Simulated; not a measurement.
# C2H7ClSSi: trial inputs and their diagnosis

Aim: try 3 inputs for C2H7ClSSi as typed, read how each ends, and find what has to change.

Method: the settings change from run to run; program: unnamed code, Gaussian basis.

## Step 1: The geometry

The structure was relaxed beforehand with PBE0-D4 in a triple-zeta def2 set.

12 atoms, charge 0, spin multiplicity 1.

Atoms are counted from 1 here; the program's logs count them from 0.

Bond lengths: C1–Si2 1.856 Å, C1–H6 1.092 Å, C1–H7 1.092 Å, C1–H8 1.093 Å, Si2–C3 1.857 Å, Si2–S4 2.135 Å, Si2–Cl5 2.071 Å, C3–H9 1.092 Å, C3–H10 1.093 Å, C3–H11 1.093 Å, S4–H12 1.344 Å. Angles: Si2–C1–H6 110.8°, Si2–C1–H7 110.1°, Si2–C1–H8 110.5°, H6–C1–H7 108.2°, H6–C1–H8 108.6°, H7–C1–H8 108.6°, C1–Si2–C3 113.8°, C1–Si2–S4 106.1°, C1–Si2–Cl5 108.4°, C3–Si2–S4 111.5°, C3–Si2–Cl5 106.8°, S4–Si2–Cl5 110.1°, Si2–C3–H9 110.9°, Si2–C3–H10 110.3°, Si2–C3–H11 110.2°, H9–C3–H10 108.1°, H9–C3–H11 108.4°, H10–C3–H11 108.9° and more.

## Step 2: Input 1

The input, in.yaml:

```yaml
crystal:
  periodic: [false, false, false]
  atoms:
    - {symbol: C, position_ang: [-2.635748, 1.948410, 0.205387]}
    - {symbol: Si, position_ang: [0.201735, 0.159237, -0.816962]}
    - {symbol: C, position_ang: [2.128418, -1.080783, 1.842027]}
    - {symbol: S, position_ang: [-1.142360, -2.816852, -3.186926]}
    - {symbol: Cl, position_ang: [2.513767, 2.567001, -2.859411]}
    - {symbol: H, position_ang: [-3.680356, 2.659734, -1.425063]}
    - {symbol: H, position_ang: [-2.077073, 3.560460, 1.367635]}
    - {symbol: H, position_ang: [-3.890813, 0.741398, 1.315744]}
    - {symbol: H, position_ang: [3.773675, -2.110247, 1.141493]}
    - {symbol: H, position_ang: [2.800302, 0.473375, 3.024468]}
    - {symbol: H, position_ang: [1.001133, -2.364111, 3.001581]}
    - {symbol: H, position_ang: [1.152828, -3.841747, -3.545908]}
basis:
  gaussian: {orbitals: 6-31G, point_charges: [{charge: 0.50, position_ang: [5.300, -0.800, 0.432]}]}
magnetization: {spin_polarized: true, initial_magnetization: 2}
hamiltonian: {xc: {name: revPBE0}, dispersion: d3bj, pseudopotentials: {relativity: scalar}}
output: {forces: true}
```

Launch:

```bash
$ dft run in.yaml --threads 4 --pin off --events-out ev --progress --plain --max-ram 10444MiB
```

Output, shortened:

```text
Functional definition: revPBE0
  name "revPBE0"
  cite "Zhang & Yang, Phys. Rev. Lett. 80, 890 (1998) doi:10.1103/PhysRevLett.80.890"
  cite "Adamo & Barone, J. Chem. Phys. 110, 6158 (1999) doi:10.1063/1.478522"
  cite "Perdew, Burke & Ernzerhof, Phys. Rev. Lett. 77, 3865 (1996) doi:10.1103/PhysRevLett.77.3865"
[...]
901 factors; integrals over basis functions are off by at most 1.8e-4 eV
[...]
mean field -33457.08675084 eV, -1229.5252600656 hartree, gradient 5.0e-6 eV, S^2 5.528858; 8 other end points of the search recorded, 0 dependent functions left out
[...]
reference -33457.08682337 eV, -1229.5252627309 hartree; 34, 32 occupied and 37, 39 virtual orbitals, 901 factors
Total energy: -33457.51022425 eV, -1229.5408224262 hartree
Relativity: scalar
Atom 0 at    -2.635748     1.948410     0.205387 Å, force    -1.471967     0.851319     0.448572 eV/Å
Atom 1 at     0.201735     0.159237    -0.816962 Å, force     0.279011     0.214511     0.128060 eV/Å
Atom 2 at     2.128418    -1.080783     1.842027 Å, force     0.847715    -0.537811     0.926462 eV/Å
Atom 3 at    -1.142360    -2.816852    -3.186926 Å, force     0.941597    -0.109353     0.078558 eV/Å
Atom 4 at     2.513767     2.567001    -2.859411 Å, force    -0.358261    -0.464838     0.359849 eV/Å
Atom 5 at    -3.680356     2.659734    -1.425063 Å, force     1.066392    -0.730335     1.718919 eV/Å
Atom 6 at    -2.077073     3.560460     1.367635 Å, force    -0.557792    -1.621712    -1.168417 eV/Å
Atom 7 at    -3.890813     0.741398     1.315744 Å, force     1.272730     1.261286    -1.140457 eV/Å
Atom 8 at     3.773675    -2.110247     1.141493 Å, force    -1.550620     1.117839     0.685528 eV/Å
Atom 9 at     2.800302     0.473375     3.024468 Å, force    -0.610680    -1.485526    -1.127543 eV/Å
Atom 10 at     1.001133    -2.364111     3.001581 Å, force     1.112303     1.206287    -1.102996 eV/Å
Atom 11 at     1.152828    -3.841747    -3.545908 Å, force    -0.818579     0.362988     0.123754 eV/Å
Dipole moment:    -1.169074    -0.621633    -0.025617 e Å
```

It took 11 s on 4 threads of AMD EPYC 7B13, shared host; peak memory 0.3 GiB.

Diagnosis: It ended without an error, which proves nothing about the input. The coordinates are in bohr but typed as ångström. The shortest distance is 2.06 Å (C1–H6), against 1.09 Å in the relaxed molecule. It also asks for charge 0 and multiplicity 3, another species or state than the molecule above. Its energy is no property of the relaxed molecule. To mend it, take the coordinates from the file in ångström, and remove the point charge, and set charge and spin to those of the species named.

## Step 3: Input 2

The input, in.yaml:

```yaml
crystal:
  periodic: [false, false, false]
  atoms:
    - {symbol: C, position_ang: [-1.519133, 0.907391, 0.345108]}
    - {symbol: Si, position_ang: [-0.146488, 0.070972, -0.359233]}
    - {symbol: C, position_ang: [1.219858, -0.620672, 0.994607]}
    - {symbol: S, position_ang: [-0.521117, -1.680011, -1.693423]}
    - {symbol: Cl, position_ang: [1.594569, 1.216463, -1.564149]}
    - {symbol: H, position_ang: [-1.944472, 1.290100, -0.464163]}
    - {symbol: H, position_ang: [-1.339610, 1.939692, 0.689832]}
    - {symbol: H, position_ang: [-2.246204, 0.213761, 0.562403]}
    - {symbol: H, position_ang: [2.147337, -1.152036, 0.324271]}
    - {symbol: H, position_ang: [1.683291, -0.128330, 1.355793]}
    - {symbol: H, position_ang: [0.140723, -0.823518, 1.712560]}
    - {symbol: H, position_ang: [0.638629, -1.977685, -1.814506]}
basis:
  gaussian: {orbitals: def2-SVPD}
hamiltonian: {xc: {name: SVWN5}}
accuracy: high
relax: {f_tol: 0.0001, max_steps: 2}
```

Launched as before.

Output:

```text
Functional definition: SVWN5
  name "SVWN5"
  cite "Dirac, Proc. Camb. Phil. Soc. 26, 376 (1930) doi:10.1017/S0305004100016108"
  cite "Slater, Phys. Rev. 81, 385 (1951) doi:10.1103/PhysRev.81.385"
  cite "Vosko, Wilk & Nusair, Can. J. Phys. 58, 1200 (1980) doi:10.1139/p80-159"
  exchange = slater_x
  correlation = vwn5_c
3596 factors; integrals over basis functions are off by at most 2.3e-9 eV
mean field evaluation 1: about -33259.5077 eV, gradient 8.7e1 eV
mean field evaluation 2: about -33226.8213 eV, gradient 1.2e2 eV
mean field evaluation 4: about -33277.3384 eV, gradient 1.5e1 eV
mean field evaluation 8: about -33277.8948 eV, gradient 3.4e-1 eV
mean field evaluation 16: about -33277.8952 eV, gradient 5.3e-5 eV
mean field -33277.89518097 eV, -1222.9400913331 hartree, gradient 4.7e-8 eV, S^2 0.000000; 0 other end points of the search recorded, 0 dependent functions left out
the calculation of the forces begins
reference -33277.89518583 eV, -1222.9400915119 hartree; 33, 33 occupied and 141, 141 virtual orbitals, 3596 factors
relax step   1: F+E_penalty+E_count = -33277.89518097 eV  Δ(F+E_penalty+E_count) = +0.000e0 eV  max|allowed force component| = 2.179e1 eV/Å  Δτ_max = 0.0000 Å  (32 SCF iters, accepted)
these checks for a lower state are left out or cut short: starts, cluster_reference, orbital_swaps, neighbouring_geometries, increment
3602 factors; integrals over basis functions are off by at most 2.8e-9 eV
mean field evaluation 32: about -33284.6260 eV, gradient 1.2e-8 eV
mean field -33284.62598596 eV, -1223.1874438542 hartree, gradient 1.2e-8 eV, S^2 0.000000; 0 other end points of the search recorded, 0 dependent functions left out
the calculation of the forces begins
reference -33284.62599081 eV, -1223.1874440326 hartree; 33, 33 occupied and 141, 141 virtual orbitals, 3602 factors
relax step   2: F+E_penalty+E_count = -33284.62598596 eV  Δ(F+E_penalty+E_count) = -6.731e0 eV  max|allowed force component| = 3.383e0 eV/Å  Δτ_max = 0.1945 Å  (39 SCF iters, accepted)
Error: geometry relaxation did not converge after 2 steps: max|allowed force component| = 3.38e0 eV/Å (threshold 1.0e-4). Raise `relax.max_steps` over both its present limit and 2, loosen `relax.f_tol`, or start from a geometry closer to equilibrium. Where this run's directory can be resumed (`checkpoint.write`), a resume goes on for up to `relax.max_steps` more
```

Run time: 14 s. Hardware: 4 threads of AMD EPYC 7B13, shared host; peak memory 0.88 GiB.

What is wrong: The run did not converge. The relaxation is allowed too few steps for its threshold. The start was also shaken off the relaxed geometry, so there is far to go. Its coordinates are also moved off the relaxed structure. Fix: raise relax.max_steps.

## Step 4: Input 3

The input, in.yaml:

```yaml
crystal:
  periodic: [false, false, false]
  atoms:
    - {symbol: C, position_ang: [-2.635748, 1.948410, 0.205387]}
    - {symbol: Si, position_ang: [0.201735, 0.159237, -0.816962]}
    - {symbol: C, position_ang: [2.128418, -1.080783, 1.842027]}
    - {symbol: S, position_ang: [-1.142360, -2.816852, -3.186926]}
    - {symbol: Cl, position_ang: [2.513767, 2.567001, -2.859411]}
    - {symbol: H, position_ang: [-3.680356, 2.659734, -1.425063]}
    - {symbol: H, position_ang: [-2.077073, 3.560460, 1.367635]}
    - {symbol: H, position_ang: [-3.890813, 0.741398, 1.315744]}
    - {symbol: H, position_ang: [3.773675, -2.110247, 1.141493]}
    - {symbol: H, position_ang: [2.800302, 0.473375, 3.024468]}
    - {symbol: H, position_ang: [1.001133, -2.364111, 3.001581]}
    - {symbol: H, position_ang: [1.152828, -3.841747, -3.545908]}
basis:
  gaussian: {orbitals: ANO-RCC-VTZP, final_grid: {core_spheres: 5, valence_spheres: 4, degree: 11}}
hamiltonian: {xc: {name: wB97X}}
```

Launched as before.

Output, shortened:

```text
Functional definition: wB97X
  name "wB97X"
  cite "Chai & Head-Gordon, J. Chem. Phys. 128, 084106 (2008) doi:10.1063/1.2834918"
  cite "Becke, J. Chem. Phys. 107, 8554 (1997) doi:10.1063/1.475007"
[...]
  # The coefficients of nought are those of the uniform gas.
[...]
      + exact_x_lr(omega)
[...]
      + integral(e_c_pw_opposite_spin*poly(b97_u_opposite, 1, cos1, cos2, cos3, cos4))
1863 factors; their error is unknown
499 factors; integrals over basis functions are off by at most 7.6e-5 eV
[...]
mean field -33469.28780298 eV, -1229.9736404615 hartree, gradient 1.5e-5 eV, S^2 0.000000; 6 other end points of the search recorded, 0 dependent functions left out
reference -33469.28771316 eV, -1229.9736371605 hartree; 33, 33 occupied and 227, 227 virtual orbitals, 1863 factors
Total energy: -33469.28771316 eV, -1229.9736371605 hartree
Relativity: scalar
```

It took 24 s on 4 threads of AMD EPYC 7B13, shared host; peak memory 1.5 GiB.

Diagnosis: The run converged, but a converged run isn't a right one. The coordinates are in bohr but typed as ångström. The shortest distance is 2.06 Å (C1–H6), against 1.09 Å in the relaxed molecule. Its energy is no property of the relaxed molecule. To mend it, take the coordinates from the file in ångström.

## Step 5: How the tries ended

```tsv
input	level	ended	cause	time
1	revPBE0/6-31G	converged	the coordinates are in bohr but typed as ångström	11 s
2	SVWN5/def2-SVPD	not converged	the relaxation is allowed too few steps for its threshold	14 s
3	wB97X/ANO-RCC-VTZP	converged	the coordinates are in bohr but typed as ångström	24 s
```

In words: 2 converged, 1 not converged. The dangerous case is the input that converges on a wrong geometry, charge, spin, basis or grid: often only a look at the input shows it.
